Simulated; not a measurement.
# Ionising iron step by step, Fe to Fe⁹⁺

How much does each further electron of iron cost? Each ion is computed in its NIST ground configuration. Each value is a difference of total energies (Δ-SCF).

The numbers are computed with a radial shooting solver on a logarithmic mesh, Libxc functionals (scalar-relativistic Kohn-Sham, PBE, spin-polarised, spherical densities, finite nucleus; open shells are filled with parallel spins first), except any that are marked as measured or tabulated.

## Step 1: The atom as given

```
element             : iron (Z = 26)
charges             : 0 to 9
first configuration : [Ar] 3d6 4s2
last configuration  : [Ne] 3s2 3p5
```

The outer shells:

Fe
```
[Ar] core
3d [↑↓][↑ ][↑ ][↑ ][↑ ]
4s [↑↓]
```

Fe⁹⁺
```
[Ne] core
3s [↑↓]
3p [↑↓][↑↓][↑ ]
```

## Step 2: Fe, [Ar] 3d6 4s2

Settings of this run:

```text
Z 26
configuration [Ar] 3d6 4s2
relativity scalar-relativistic
functional pbe,pbe
spin polarised
nucleus finite rms 3.7377 fm
c 137.035999084
```

## Step 3: Fe⁺, [Ar] 3d6 4s1

Input: that of step 2 with these lines changed.

```diff
@@ -1,3 +1,3 @@
 Z 26
-configuration [Ar] 3d6 4s2
+configuration [Ar] 3d6 4s1
 relativity scalar-relativistic
```

## Step 4: Fe²⁺, [Ar] 3d6

Input: that of step 3 with these lines changed.

```diff
@@ -1,3 +1,3 @@
 Z 26
-configuration [Ar] 3d6 4s1
+configuration [Ar] 3d6 4s0 4p0
 relativity scalar-relativistic
```

## Step 5: Fe³⁺, [Ar] 3d5

Input: that of step 4 with these lines changed.

```diff
@@ -1,3 +1,3 @@
 Z 26
-configuration [Ar] 3d6 4s0 4p0
+configuration [Ar] 3d5
 relativity scalar-relativistic
```

## Step 6: Fe⁴⁺, [Ar] 3d4

Input: that of step 5 with these lines changed.

```diff
@@ -1,3 +1,3 @@
 Z 26
-configuration [Ar] 3d5
+configuration [Ar] 3d4
 relativity scalar-relativistic
```

## Step 7: Fe⁵⁺, [Ar] 3d3

Input: that of step 6 with these lines changed.

```diff
@@ -1,3 +1,3 @@
 Z 26
-configuration [Ar] 3d4
+configuration [Ar] 3d3
 relativity scalar-relativistic
```

## Step 8: Fe⁶⁺, [Ar] 3d2

Input: that of step 7 with these lines changed.

```diff
@@ -1,3 +1,3 @@
 Z 26
-configuration [Ar] 3d3
+configuration [Ar] 3d2
 relativity scalar-relativistic
```

## Step 9: Fe⁷⁺, [Ar] 3d1

Input: that of step 8 with these lines changed.

```diff
@@ -1,3 +1,3 @@
 Z 26
-configuration [Ar] 3d2
+configuration [Ar] 3d1
 relativity scalar-relativistic
```

## Step 10: Fe⁸⁺, [Ar]

Input: that of step 9 with these lines changed.

```diff
@@ -1,3 +1,3 @@
 Z 26
-configuration [Ar] 3d1
+configuration [Ar] 4s0 3d0
 relativity scalar-relativistic
```

## Step 11: Fe⁹⁺, [Ne] 3s2 3p5

Input: that of step 10 with these lines changed.

```diff
@@ -1,3 +1,3 @@
 Z 26
-configuration [Ar] 4s0 3d0
+configuration [Ne] 3s2 3p5
 relativity scalar-relativistic
```

Before running it: what results should come out? Wanted: for each run, species; configuration; Δ-SCF; −ε(HOMO); NIST; error.

The runs gave:

```
species  configuration  Δ-SCF (eV)  −ε(HOMO) (eV)          NIST (eV)  error (%)
     Fe   [Ar] 3d6 4s2       7.836          4.851       7.902 (exp.)       -0.8
    Fe⁺   [Ar] 3d6 4s1      16.862         13.070      16.199 (exp.)       +4.1
   Fe²⁺       [Ar] 3d6      31.187         23.245       30.65 (exp.)       +1.7
   Fe³⁺       [Ar] 3d5      55.059         45.181       54.91 (exp.)       +0.3
   Fe⁴⁺       [Ar] 3d4      76.284         65.321   75.0 (semi-emp.)       +1.7
   Fe⁵⁺       [Ar] 3d3      99.512         87.587       98.99 (exp.)       +0.5
   Fe⁶⁺       [Ar] 3d2      124.54         111.75      124.97 (exp.)       -0.3
   Fe⁷⁺       [Ar] 3d1      151.21         137.62      151.06 (exp.)       +0.1
   Fe⁸⁺           [Ar]      234.26         220.44  233.6 (semi-emp.)       +0.3
```

Reference values: NIST Atomic Spectra Database (exp. measured, semi-emp. semi-empirical, theory a theoretical value adopted there). Per unit of the charge left behind, the cost jumps most at Fe⁸⁺ ([Ar]): from 151.21 to 234.26 eV. There the highest level belongs to another shell. Against the measured or semi-empirical entries the Δ-SCF values err by +0.8 % on average (signed), at worst +4.1 % (Fe⁺). Minus the highest eigenvalue gives 62 to 94 % of the Δ-SCF value along the ladder. Open shells are spherical and high-spin; term and fine-structure splittings are not resolved.

**Sources of the measured values.**

NIST Atomic Spectra Database reports: ionisation energy of Fe 7.90247 eV; ionisation energy of Fe⁺ 16.1992 eV; ionisation energy of Fe²⁺ 30.651 ± 0.012 eV; ionisation energy of Fe³⁺ 54.91 ± 0.04 eV; ionisation energy of Fe⁵⁺ 98.985 ± 0.015 eV; ionisation energy of Fe⁶⁺ 124.967 eV; ionisation energy of Fe⁷⁺ 151.06 eV.

Cost: 10 timed runs behind this needed 0.09 to 3.2 s of wall time each (median 0.11 s), on one thread (processor not recorded).
